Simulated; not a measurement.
**ErAgC: one candidate of a structure search**

Where does this trial cell of ErAgC go when cell and atoms are let free?

Method: DFT PBE, scalar-relativistic, plane waves, PAW; 4f electrons in the core of a trivalent norm-conserving potential.

## 1. Starting point

The structure is hexagonal, space group P-6m2 (No. 187). The conventional cell has a = 4.100 Å, b = 4.100 Å, c = 4.101 Å, α = 90.00°, β = 90.00°, γ = 120.00°. Er (site symmetry -6m2) has 6 Ag at 3.13 Å and 6 C at 3.13 Å in its first shell of neighbours. Around Ag (site symmetry -6m2) lie 3 C at 2.37 Å. C (site symmetry -6m2) is surrounded by 3 Ag at 2.37 Å and 6 Er at 3.13 Å.

As a file:

```
CELL_PARAMETERS angstrom
4.09983 0.00000 0.00000
-2.04992 3.55056 0.00000
0.00000 0.00000 4.10054
ATOMIC_POSITIONS crystal
Er 0.00000 0.00000 0.00000
Ag 0.33333 0.66667 0.50000
C 0.66667 0.33333 0.50000
```

Recipe of the guess: species swapped into a database cell of PrCuGe (P-6m2, No. 187), with Er on the Pr sites, Ag on the Cu sites and C on the Ge sites. Lengths come from tabulated atomic sizes and are only a guess.

## 2. Probe: one point on a coarse mesh

File input.yaml:

```yaml
crystal:
  lattice:
    - [4.09983024, 0.0, 0.0]
    - [-2.04991512, 3.55055714, 0.0]
    - [0.0, 0.0, 4.10054422]
  atoms:
    - { symbol: Er, position: [0.0, 0.0, 0.0] }
    - { symbol: Ag, position: [0.33333333, 0.66666667, 0.5] }
    - { symbol: C, position: [0.66666667, 0.33333333, 0.5] }
basis:
  ecutwfc: 770
kpoints:
  mp_grid: { grid: [6, 6, 4] }
hamiltonian:
  xc: pbe
  pseudopotentials:
    kind: paw
    paw: { Er: "pseudopotentials/pbe/nc/lanthanide_3plus/Er.nc.paw" }
scf:
  occupations: { method: gaussian, width: 0.1 }
  lower_state_search: "off"
output:
  forces: true
  stress: true
  eigenvalues: true
```

Started as:

```
dft run input.yaml --threads 1 --pin off --max-ram 2560MiB --backend cpu --events-out ev --progress --plain --runs-dir out
```

What it wrote (excerpt; [...] marks lines left out):

```text
Warning: RAYON_NUM_THREADS=1 ignored (pool sized by the plan → 1); use --threads N
Er: read from a norm-conserving record beside PAW files; such a site has no one-centre terms, and under a hybrid no exact exchange with its core (scaled_semilocal), whatever hamiltonian.pseudopotentials.frozen_core_exchange says
[...]
Pseudopotentials: kind: paw
Pseudopotential: Er, nc, valence charge 11, recommended cutoff 761.918815 eV (normal), <dir>
Pseudopotential: Ag, paw, valence charge 19, recommended cutoff 420 eV (normal), Ag.paw
Pseudopotential: C, paw, valence charge 4, recommended cutoff 420 eV (normal), C.paw
Functional definition: PBE
[...]
Crystal: 3 atoms, lattice volume = 59.690 Å³
[...]
SCF converged after 8 iterations
Free energy (F): -9067.994488 eV
[...]
E sigma→0 (E₀):  -9067.989838 eV
Entropy (-TS):   -0.009300 eV (-3.100 meV/atom)
Fermi energy:    11.112334 eV
[...]
--- Forces (eV/Å), atoms counted from 1 ---
  atom   1  Er     0.00000000     0.00000000     0.00000000
  atom   2  Ag     0.00000000    -0.00000000     0.00000000
  atom   3  C      0.00000000     0.00000000     0.00000000
[...]
--- Stress (GPa, compression-positive) ---
      -15.796794       0.000000       0.000000
        0.000000     -15.796794       0.000000
        0.000000       0.000000     -15.066487
  P = ⅓ Tr σ = -15.5534 GPa (-155.534 kbar)
--- Band table (eV; the first three rows and the last of 21) ---
[... band rows left out ...]
[...]
```

It took 7.2 s on 1 thread of Arm Neoverse V2, shared host; peak memory 0.34 GiB.

The probe gives pressure -15.6 GPa, largest force 0.00 eV/Å, gap on this mesh none (metal). A guess like this is first relaxed loosely on the coarse mesh.

## 3. Rough relaxation on the coarse mesh

Changes to input.yaml since step 2:

```diff
@@ -25 +25,6 @@
   eigenvalues: true
+relax:
+  adjacent_minimum: "off"
+  f_tol: 0.04
+  max_steps: 70
+  cell: { stress_tol: 0.4 }
```

Started as:

```
dft run input.yaml --threads 1 --pin off --max-ram 2560MiB --backend cpu --events-out ev --progress --plain --runs-dir out
```

What it wrote:

```text
Warning: RAYON_NUM_THREADS=1 ignored (pool sized by the plan → 1); use --threads N
Er: read from a norm-conserving record beside PAW files; such a site has no one-centre terms, and under a hybrid no exact exchange with its core (scaled_semilocal), whatever hamiltonian.pseudopotentials.frozen_core_exchange says
Engine: dft, aarch64-unknown-linux-gnu
[... 5 set-up lines as earlier in the session ...]
  parameter kappa = 0.804
  parameter beta = 0.06672455060314922
  exchange = pbe_x(kappa = kappa, mu = beta*pi^2/3)
  correlation = pbe_c(beta = beta)
Crystal: 3 atoms, lattice volume = 59.690 Å³
Basis set: ecut = 770 eV, 2923 PW (Γ), exchange–correlation on 80×80×80 points (8 copies of the dense FFT grid, shifted against one another)
Bands: 21, of which v1, the nominal top of the filled ones, is band 17 counted from 1 (16 counted from 0)
Symmetry: 12 space group operations
Space group: P-6m2 (ITA 187), of the structure as read, at distance tolerance 3.9e-5 Å
k-points: 21 of 144 (time reversal used)
Non-local potential: Er, projectors of the file, l = 0: 2, l = 1: 2, l = 2: 2, l = 3: 1
Non-local potential: Ag, projectors of the file, l = 0: 3, l = 1: 2, l = 2: 2, l = 3: 1
Non-local potential: C, projectors of the file, l = 0: 2, l = 1: 2, l = 2: 1
PAW form: soft (Blöchl's): semilocal exchange-correlation on the pseudo side does not see the compensation charge
PAW one-centre angular grid: Ag, 590 points (default); XC on 64 Gauss nodes
PAW one-centre angular grid: C, 110 points (default); XC on 64 Gauss nodes
Initial density: superposition of atomic densities (chi_scale 0.1, normalization cell, long waves kept (reshape's long-wave potential 0.00 eV rms))
Initial wavefunctions: pseudopotential atomic-orbital guess
Functional: x = pbe(κ = 0.804, μ = 0.2195149727645171), c = pbe(β = 0.06672455060314922)
SCF iter   1: F=—  HF=-9070.196699 eV  |F-HF|=—  |Δ(HF+E_count)|=         —  Δρ=1.27e-1  dr2=1.34e1  ethr=3.10e-3  ⟨swp⟩=4.3  Hψ=1661  notcnv=0
preconditioner: auto → Kerker (q_TF=auto, 2.484 Å⁻¹)  [metal: Δε(μ)=0.019 eV  Ē_g=5.543 eV  σ=0.100 eV  W_gap=0.11  n_scr=20 (ndim 8)  ℏωp=20.4 eV  f_vac=0.000  D(μ)=1.27/eV (n_scr^D=8)]
SCF iter   2: F=—  HF=-9068.443425 eV  |F-HF|=—  |Δ(HF+E_count)|=    1.75e0  Δρ=4.60e-2  dr2=2.18e0  ethr=3.10e-3  ⟨swp⟩=2.2  Hψ=1032  notcnv=0  defer=2
preconditioner: auto → Resta (q_TF=auto, 2.484 Å⁻¹)  ε∞=12.1  [insulator: Δε(μ)=0.121 eV  Ē_g=6.126 eV  σ=0.100 eV  W_gap=0.60  n_scr=20 (ndim 8)  ℏωp=20.4 eV  f_vac=0.000  D(μ)=1.36/eV (n_scr^D=8)  ε∞_Penn≈12.1]
SCF iter   3: F=—  HF=-9068.047800 eV  |F-HF|=—  |Δ(HF+E_count)|=   3.96e-1  Δρ=1.43e-2  dr2=2.28e-1  ethr=3.10e-3  ⟨swp⟩=2.2  Hψ=763  notcnv=0  defer=2
SCF iter   4: F=—  HF=-9067.995508 eV  |F-HF|=—  |Δ(HF+E_count)|=   5.23e-2  Δρ=2.47e-3  dr2=5.40e-3  ethr=6.71e-4  ⟨swp⟩=2.1  Hψ=719  notcnv=0  defer=2
SCF iter   5: F=—  HF=-9067.994580 eV  |F-HF|=—  |Δ(HF+E_count)|=   9.28e-4  Δρ=1.04e-3  dr2=7.64e-4  ethr=1.59e-5  ⟨swp⟩=2.0  Hψ=650  notcnv=0  defer=2
SCF iter   6: F=—  HF=-9067.994482 eV  |F-HF|=—  |Δ(HF+E_count)|=   9.86e-5  Δρ=2.08e-4  dr2=3.72e-5  ethr=2.25e-6  ⟨swp⟩=2.3  Hψ=656  notcnv=0  defer=2
SCF iter   7: F=—  HF=-9067.994487 eV  |F-HF|=—  |Δ(HF+E_count)|=   5.71e-6  Δρ=4.94e-5  dr2=1.72e-6  ethr=1.09e-7  ⟨swp⟩=2.2  Hψ=553  notcnv=0  defer=2
SCF iter   8: F=-9067.994488 eV  HF=-9067.994488 eV  |F-HF|=1.98e-8  |Δ(HF+E_count)|=   5.63e-7  Δρ=8.64e-6  dr2=4.07e-8  ethr=2.94e-10  ⟨swp⟩=4.5  Hψ=2050  notcnv=0
the search or the solves at the SCF's close seem to have found levels that the self-consistency loop had missed (the run counts 1). By its estimate they hold under 1e-12 electrons; where the run keeps them, the occupations were computed again with them
SCF 1 converged in 8 iterations: F = -9067.994488 eV  dr2 = 4.07e-8
relax step   1: F+E_penalty+E_count = -9067.99448804 eV  Δ(F+E_penalty+E_count) = +0.000e0 eV  max|allowed force component| = 1.234e-16 eV/Å  Δτ_max = 0.0000 Å  P = -15.553 GPa  Ω = 59.690 Å³  (8 SCF iters, dr2 threshold 1.00e-7 eV, accepted)
Crystal: 3 atoms, lattice volume = 52.283 Å³
Basis set: ecut = 770 eV, 2543 PW (Γ), exchange–correlation on 80×80×80 points (8 copies of the dense FFT grid, shifted against one another)
Initial density: handed on by an earlier stage of this run
Initial wavefunctions: those handed on with the density
iter 1 solved again at ethr=1.33e-3 eV; its pass at ethr=3.10e-3 eV (dr2=4.51e-1 eV) is discarded
SCF iter   1: F=—  HF=-9068.661635 eV  |F-HF|=—  |Δ(HF+E_count)|=         —  Δρ=2.34e-2  dr2=4.57e-1  ethr=1.33e-3  ⟨swp⟩=1.0  Hψ=2562  notcnv=0
preconditioner: auto → Kerker (q_TF=auto, 2.539 Å⁻¹)  [metal: Δε(μ)=0.030 eV  Ē_g=7.154 eV  σ=0.100 eV  W_gap=0.16  n_scr=20 (ndim 8)  ℏωp=21.8 eV  f_vac=0.000  D(μ)=1.44/eV (n_scr^D=8)]
SCF iter   2: F=—  HF=-9068.565426 eV  |F-HF|=—  |Δ(HF+E_count)|=   9.62e-2  Δρ=7.03e-3  dr2=2.82e-2  ethr=1.33e-3  ⟨swp⟩=2.0  Hψ=680  notcnv=0
SCF iter   3: F=—  HF=-9068.558585 eV  |F-HF|=—  |Δ(HF+E_count)|=   6.84e-3  Δρ=3.79e-3  dr2=1.02e-2  ethr=8.29e-5  ⟨swp⟩=1.0  Hψ=610  notcnv=0
SCF iter   4: F=—  HF=-9068.555427 eV  |F-HF|=—  |Δ(HF+E_count)|=   3.16e-3  Δρ=7.37e-4  dr2=3.01e-4  ethr=2.99e-5  ⟨swp⟩=2.4  Hψ=701  notcnv=0
SCF iter   5: F=—  HF=-9068.555374 eV  |F-HF|=—  |Δ(HF+E_count)|=   5.28e-5  Δρ=2.82e-4  dr2=5.54e-5  ethr=8.85e-7  ⟨swp⟩=2.0  Hψ=723  notcnv=0
SCF iter   6: F=—  HF=-9068.555369 eV  |F-HF|=—  |Δ(HF+E_count)|=   5.39e-6  Δρ=1.03e-4  dr2=7.70e-6  ethr=1.63e-7  ⟨swp⟩=2.0  Hψ=570  notcnv=0
SCF iter   7: F=—  HF=-9068.555368 eV  |F-HF|=—  |Δ(HF+E_count)|=   8.02e-7  Δρ=2.44e-5  dr2=4.18e-7  ethr=2.27e-8  ⟨swp⟩=2.2  Hψ=594  notcnv=0
SCF iter   8: F=-9068.555368 eV  HF=-9068.555368 eV  |F-HF|=3.09e-9  |Δ(HF+E_count)|=   3.32e-8  Δρ=5.58e-6  dr2=2.03e-8  ethr=8.82e-10  ⟨swp⟩=6.2  Hψ=1932  notcnv=0
SCF 2 converged in 8 iterations: F = -9068.555368 eV  dr2 = 2.03e-8
relax step   2: F+E_penalty+E_count = -9068.55536809 eV  Δ(F+E_penalty+E_count) = -5.609e-1 eV  max|allowed force component| = 3.762e-16 eV/Å  Δτ_max = 0.0000 Å  P = -7.630 GPa  Ω = 52.283 Å³  energy of the carried Pulay correction = +1.619e-4 eV  (8 SCF iters, dr2 threshold 3.00e-7 eV, accepted)
Crystal: 3 atoms, lattice volume = 46.988 Å³
Basis set: ecut = 770 eV, 2303 PW (Γ), exchange–correlation on 80×80×80 points (8 copies of the dense FFT grid, shifted against one another)
iter 1 solved again at ethr=8.72e-4 eV; its pass at ethr=3.10e-3 eV (dr2=2.96e-1 eV) is discarded
SCF iter   1: F=—  HF=-9068.712919 eV  |F-HF|=—  |Δ(HF+E_count)|=         —  Δρ=2.00e-2  dr2=2.99e-1  ethr=8.72e-4  ⟨swp⟩=1.0  Hψ=2507  notcnv=0
preconditioner: auto → Kerker (q_TF=auto, 2.585 Å⁻¹)  [metal: Δε(μ)=0.072 eV  Ē_g=12.895 eV  σ=0.100 eV  W_gap=0.38  n_scr=20 (ndim 8)  ℏωp=26.5 eV  f_vac=0.000  D(μ)=1.37/eV (n_scr^D=8)]
SCF iter   2: F=—  HF=-9068.647180 eV  |F-HF|=—  |Δ(HF+E_count)|=   6.57e-2  Δρ=6.29e-3  dr2=2.25e-2  ethr=8.72e-4  ⟨swp⟩=2.0  Hψ=678  notcnv=0
SCF iter   3: F=—  HF=-9068.641444 eV  |F-HF|=—  |Δ(HF+E_count)|=   5.74e-3  Δρ=3.37e-3  dr2=7.19e-3  ethr=6.63e-5  ⟨swp⟩=1.1  Hψ=613  notcnv=0
SCF iter   4: F=—  HF=-9068.639122 eV  |F-HF|=—  |Δ(HF+E_count)|=   2.32e-3  Δρ=7.70e-4  dr2=2.99e-4  ethr=2.11e-5  ⟨swp⟩=2.2  Hψ=665  notcnv=0  defer=1
SCF iter   5: F=—  HF=-9068.639053 eV  |F-HF|=—  |Δ(HF+E_count)|=   6.89e-5  Δρ=2.59e-4  dr2=3.90e-5  ethr=8.78e-7  ⟨swp⟩=2.3  Hψ=713  notcnv=0  defer=1
SCF iter   6: F=—  HF=-9068.639048 eV  |F-HF|=—  |Δ(HF+E_count)|=   5.02e-6  Δρ=1.03e-4  dr2=6.06e-6  ethr=1.15e-7  ⟨swp⟩=2.0  Hψ=552  notcnv=0  defer=1
SCF iter   7: F=—  HF=-9068.639047 eV  |F-HF|=—  |Δ(HF+E_count)|=   8.43e-7  Δρ=2.51e-5  dr2=3.38e-7  ethr=1.78e-8  ⟨swp⟩=2.0  Hψ=602  notcnv=0  defer=1
SCF iter   8: F=-9068.639047 eV  HF=-9068.639047 eV  |F-HF|=4.04e-10  |Δ(HF+E_count)|=  3.11e-10  Δρ=3.88e-6  dr2=8.85e-9  ethr=8.82e-10  ⟨swp⟩=5.6  Hψ=1857  notcnv=0
SCF 3 converged in 8 iterations: F = -9068.639047 eV  dr2 = 8.85e-9
relax step   3: F+E_penalty+E_count = -9068.63904707 eV  Δ(F+E_penalty+E_count) = -8.368e-2 eV  max|allowed force component| = 1.789e-16 eV/Å  Δτ_max = 0.0000 Å  P = +3.842 GPa  Ω = 46.988 Å³  energy of the carried Pulay correction = +2.906e-4 eV  (8 SCF iters, dr2 threshold 3.00e-7 eV, accepted)
Crystal: 3 atoms, lattice volume = 48.633 Å³
Basis set: ecut = 770 eV, 2363 PW (Γ), exchange–correlation on 80×80×80 points (8 copies of the dense FFT grid, shifted against one another)
iter 1 solved again at ethr=9.77e-5 eV; its pass at ethr=3.10e-3 eV (dr2=3.32e-2 eV) is discarded
SCF iter   1: F=—  HF=-9068.664191 eV  |F-HF|=—  |Δ(HF+E_count)|=         —  Δρ=6.52e-3  dr2=3.38e-2  ethr=9.77e-5  ⟨swp⟩=1.0  Hψ=2412  notcnv=0
preconditioner: auto → Kerker (q_TF=auto, 2.570 Å⁻¹)  [metal: Δε(μ)=0.027 eV  Ē_g=12.980 eV  σ=0.100 eV  W_gap=0.15  n_scr=20 (ndim 8)  ℏωp=26.1 eV  f_vac=0.000  D(μ)=1.61/eV (n_scr^D=8)]
SCF iter   2: F=—  HF=-9068.656541 eV  |F-HF|=—  |Δ(HF+E_count)|=   7.65e-3  Δρ=2.12e-3  dr2=3.06e-3  ethr=9.77e-5  ⟨swp⟩=2.0  Hψ=596  notcnv=0
SCF iter   3: F=—  HF=-9068.655738 eV  |F-HF|=—  |Δ(HF+E_count)|=   8.03e-4  Δρ=1.12e-3  dr2=8.59e-4  ethr=8.99e-6  ⟨swp⟩=2.0  Hψ=595  notcnv=0
SCF iter   4: F=—  HF=-9068.655458 eV  |F-HF|=—  |Δ(HF+E_count)|=   2.81e-4  Δρ=2.80e-4  dr2=3.99e-5  ethr=2.53e-6  ⟨swp⟩=2.2  Hψ=653  notcnv=0
SCF iter   5: F=—  HF=-9068.655465 eV  |F-HF|=—  |Δ(HF+E_count)|=   7.25e-6  Δρ=9.12e-5  dr2=5.35e-6  ethr=1.17e-7  ⟨swp⟩=2.1  Hψ=687  notcnv=0
SCF iter   6: F=—  HF=-9068.655464 eV  |F-HF|=—  |Δ(HF+E_count)|=   6.65e-7  Δρ=3.90e-5  dr2=8.30e-7  ethr=1.57e-8  ⟨swp⟩=2.2  Hψ=619  notcnv=0
SCF iter   7: F=-9068.655464 eV  HF=-9068.655464 eV  |F-HF|=2.42e-8  |Δ(HF+E_count)|=   1.00e-7  Δρ=1.03e-5  dr2=6.22e-8  ethr=8.82e-10  ⟨swp⟩=6.1  Hψ=2005  notcnv=0
SCF 4 converged in 7 iterations: F = -9068.655464 eV  dr2 = 6.22e-8
relax step   4: F+E_penalty+E_count = -9068.65546410 eV  Δ(F+E_penalty+E_count) = -1.642e-2 eV  max|allowed force component| = 5.736e-16 eV/Å  Δτ_max = 0.0000 Å  P = -0.516 GPa  Ω = 48.633 Å³  energy of the carried Pulay correction = +2.492e-4 eV  (7 SCF iters, dr2 threshold 3.00e-7 eV, accepted)
Crystal: 3 atoms, lattice volume = 48.426 Å³
iter 1 solved again at ethr=1.34e-6 eV; its pass at ethr=3.10e-3 eV (dr2=4.56e-4 eV) is discarded
SCF iter   1: F=—  HF=-9068.655923 eV  |F-HF|=—  |Δ(HF+E_count)|=         —  Δρ=8.21e-4  dr2=5.26e-4  ethr=1.34e-6  ⟨swp⟩=2.5  Hψ=2309  notcnv=0
preconditioner: auto → Kerker (q_TF=auto, 2.572 Å⁻¹)  [metal: Δε(μ)=0.048 eV  Ē_g=12.927 eV  σ=0.100 eV  W_gap=0.26  n_scr=20 (ndim 8)  ℏωp=26.1 eV  f_vac=0.000  D(μ)=1.56/eV (n_scr^D=8)]
SCF iter   2: F=—  HF=-9068.655811 eV  |F-HF|=—  |Δ(HF+E_count)|=   1.12e-4  Δρ=2.65e-4  dr2=4.29e-5  ethr=1.34e-6  ⟨swp⟩=2.0  Hψ=612  notcnv=0
SCF iter   3: F=—  HF=-9068.655809 eV  |F-HF|=—  |Δ(HF+E_count)|=   2.34e-6  Δρ=1.36e-4  dr2=1.34e-5  ethr=1.26e-7  ⟨swp⟩=2.2  Hψ=750  notcnv=0
SCF iter   4: F=—  HF=-9068.655805 eV  |F-HF|=—  |Δ(HF+E_count)|=   4.20e-6  Δρ=4.19e-5  dr2=7.44e-7  ethr=3.95e-8  ⟨swp⟩=2.1  Hψ=628  notcnv=0
SCF iter   5: F=-9068.655805 eV  HF=-9068.655805 eV  |F-HF|=2.66e-8  |Δ(HF+E_count)|=   1.73e-7  Δρ=1.09e-5  dr2=7.08e-8  ethr=8.82e-10  ⟨swp⟩=5.9  Hψ=1916  notcnv=0
SCF 5 converged in 5 iterations: F = -9068.655805 eV  dr2 = 7.08e-8
relax step   5: F+E_penalty+E_count = -9068.65580472 eV  Δ(F+E_penalty+E_count) = -3.406e-4 eV  max|allowed force component| = 1.665e-16 eV/Å  Δτ_max = 0.0000 Å  P = -0.006 GPa  Ω = 48.426 Å³  energy of the carried Pulay correction = +2.544e-4 eV  (5 SCF iters, dr2 threshold 3.00e-7 eV, accepted)
Basis set: ecut = 770 eV, 2363 PW (Γ), exchange–correlation on 72×72×72 points (8 copies of the dense FFT grid, shifted against one another)
Initial wavefunctions: pseudopotential atomic-orbital guess (no wavefunctions were taken with the density)
iter 1 solved again at ethr=2.87e-8 eV; its pass at ethr=3.10e-3 eV (dr2=9.77e-6 eV) is discarded
SCF iter   1: F=—  HF=-9068.655639 eV  |F-HF|=—  |Δ(HF+E_count)|=         —  Δρ=5.01e-5  dr2=1.21e-7  ethr=2.87e-8  ⟨swp⟩=3.7  Hψ=3081  notcnv=0
preconditioner: auto → Kerker (q_TF=auto, 2.572 Å⁻¹)  [metal: Δε(μ)=0.046 eV  Ē_g=12.935 eV  σ=0.100 eV  W_gap=0.25  n_scr=20 (ndim 8)  ℏωp=26.1 eV  f_vac=0.000  D(μ)=1.57/eV (n_scr^D=8)]
SCF iter   2: F=—  HF=-9068.655640 eV  |F-HF|=—  |Δ(HF+E_count)|=   1.20e-6  Δρ=2.64e-5  dr2=4.53e-8  ethr=3.56e-10  ⟨swp⟩=2.2  Hψ=653  notcnv=0
SCF iter   3: F=—  HF=-9068.655640 eV  |F-HF|=—  |Δ(HF+E_count)|=   1.67e-7  Δρ=2.62e-6  dr2=5.75e-9  ethr=1.33e-10  ⟨swp⟩=2.0  Hψ=628  notcnv=0
SCF iter   4: F=-9068.655640 eV  HF=-9068.655640 eV  |F-HF|=7.82e-11  |Δ(HF+E_count)|=   1.41e-9  Δρ=1.54e-6  dr2=8.48e-10  ethr=5.65e-12  ⟨swp⟩=5.8  Hψ=1784  notcnv=0
SCF 6 converged in 4 iterations: F = -9068.655640 eV  dr2 = 8.48e-10
relax step   6: F+E_penalty+E_count = -9068.65564026 eV  Δ(F+E_penalty+E_count) = +1.645e-4 eV  max|allowed force component| = 1.480e-16 eV/Å  Δτ_max = 0.0000 Å  P = -0.006 GPa  Ω = 48.426 Å³  stress off target by 8.17e-3 GPa  SCF on the basis re-selected at this cell (its energy is not comparable with the rows above)  (4 SCF iters)
basis re-selected at this cell: Δ(F+E_penalty+E_count) = +1.645e-4 eV, ΔP = -0.000 GPa vs the last step (what re-selecting the basis moved, of the pressure what is left beyond the Pulay correction that the steps carried, after the strain that the cell walked since its last selection, with what the two solves' SCF thresholds leave and, on support functions, any second-order correction that the steps lacked; it is no measure of the basis error at this ecutwfc). The dense FFT grid was sized anew with the basis: this SCF ran on 36×36×36 points, the steps before it on 40×40×40, so part of this shift can come from that change (see relax.cell in the input reference). This SCF's stress stands 8.17e-3 GPa from its target on what of the cell is left free (relax.cell.stress_tol is 4.00e-1 GPa) and its largest allowed force component is 1.48e-16 eV/Å (relax.f_tol is 4.00e-2 eV/Å): within both
SCF converged after 4 iterations
Free energy (F): -9068.655640 eV
Harris-Foulkes:  -9068.655640 eV  (|F-HF|=7.82e-11)
Internal energy: -9068.647814 eV  (E = F + TS)
E sigma→0 (E₀):  -9068.651727 eV
Entropy (-TS):   -0.007827 eV (-2.609 meV/atom)
Fermi energy:    14.303828 eV
--- Per-component energies (eV) ---
  E_band       = -377.662263
  E_kinetic    = 913.813160
  E_local      = -3342.726137  (includes V_loc(G=0)·N_el)
  E_nonlocal   = 96.865869
  E_hartree    = 1434.798528
  E_xc         = -547.122141
  E_vxc        = -503.067198  (∫ρ·V_xc dr)
  E_paw        = -3997.288380  (= ΣΔE_a)
  E_vpaw       = -412.145005  (= ΣTr[D̂ρ^β])
  E_aug_tail   = -0.000015  (compensation charges beyond the density's cutoff)
  E_ewald      = -3626.988698
  E_smearing   = -0.007827  (= −TS)
  E_closure    = -0.000000  (closes the sum)
  Σ components = -9068.655640   (vs F -9068.655640, Δ=0.00e0)
--- Forces (eV/Å), atoms counted from 1 ---
  atom   1  Er     0.00000000     0.00000000     0.00000000
  atom   2  Ag    -0.00000000    -0.00000000     0.00000000
  atom   3  C      0.00000000     0.00000000     0.00000000
  max |Σ_I F_I| component: 1.11e-16 eV/Å
--- Stress (GPa, compression-positive) ---
       -0.008170      -0.000000       0.000000
       -0.000000      -0.008170       0.000000
        0.000000       0.000000      -0.002342
  P = ⅓ Tr σ = -0.0062 GPa (-0.062 kbar)
--- Band table (eV; the first three rows and the last of 21) ---
  k-point 0: bands = ["-78.7362", "-42.2337", "-42.1635", "-42.1635", "-36.5819", "-10.3957", "-10.3183", "-10.3183", "3.0485", "7.8978", "7.8978", "8.1320", "8.9419", "8.9419", "13.7662", "14.2586", "14.2586", "14.6005", "15.4154", "18.5555", "18.5555"]
  k-point 1: bands = ["-78.7361", "-42.2357", "-42.1634", "-42.1634", "-36.5778", "-10.5039", "-10.3107", "-10.3107", "3.4807", "7.7871", "7.7871", "8.5166", "8.8520", "8.8520", "11.6754", "14.8505", "14.8505", "15.7082", "16.6427", "17.2573", "17.2573"]
  k-point 2: bands = ["-78.7361", "-42.2376", "-42.1632", "-42.1632", "-36.5736", "-10.6089", "-10.3031", "-10.3031", "3.9718", "7.7093", "7.7093", "8.7203", "8.7203", "9.5342", "9.6734", "15.7909", "15.7909", "17.0894", "17.2877", "17.2877", "17.3002"]
  k-point 20: bands = ["-78.7360", "-42.2363", "-42.1658", "-42.1658", "-36.5673", "-10.5499", "-10.4385", "-10.4258", "4.3997", "8.4912", "8.5546", "8.5872", "8.8933", "9.9084", "10.3562", "11.9348", "12.7910", "14.1504", "18.2291", "19.1331", "19.9476"]
--- Relaxed structure (5 steps of the walk, 5 accepted, 1 SCFs on fresh bases) ---
  F+E_penalty+E_count = -9068.65564026 eV   max|allowed force component| = 1.480e-16 eV/Å   (the final SCF, on the basis selected at the relaxed cell)
  cell:  # Å, volume = 48.4260 Å³
    - [3.85952709226665, -1.3469365593612493e-34, 0.0]
    - [-1.929763546133325, 3.3424485084972058, 0.0]
    - [0.0, 0.0, 3.753876033503076]
  atoms:
    - { symbol: Er, position: [1.7981527755312217e-34, 3.857282473870602e-34, 0.0] }
    - { symbol: Ag, position: [0.33333333333333337, 0.6666666666666667, 0.5] }
    - { symbol: C, position: [0.6666666666666667, 0.33333333333333337, 0.5] }
```

Run time: 37 s. Hardware: 1 thread of Arm Neoverse V2, shared host; peak memory 0.35 GiB.

The steps of the relaxation:

```
step  energy from step 1 (eV/cell)  largest force component (eV/Å)  pressure (GPa)  volume (Å³)
   1                        0.0000                          0.0000          -15.55        59.69
   2                       -0.5609                          0.0000           -7.63        52.28
   3                       -0.6446                          0.0000            3.84        46.99
   4                       -0.6610                          0.0000           -0.52        48.63
   5                       -0.6613                          0.0000           -0.01        48.43
   6                       -0.6612                          0.0000           -0.01        48.43
```

Step 1 is the start. Step 6 repeats the geometry before it on a plane-wave basis chosen anew for that cell, so its energy need not be comparable with the rows above.

|  | before | after | change |
| --- | --- | --- | --- |
| a (Å) | 4.100 | 3.860 | -5.9 % |
| b (Å) | 4.100 | 3.860 | -5.9 % |
| c (Å) | 4.101 | 3.754 | -8.5 % |
| volume (Å³/atom) | 19.90 | 16.14 | -18.9 % |
| shortest distance (Å) | 2.367 | 2.228 | -5.9 % |
| space group (0.01 Å) | P-6m2 | P-6m2 | same |

Forces and stress were held to the start's 12 operations: a distortion of lower symmetry was not tested.

(Continued in part 2 of 2.)
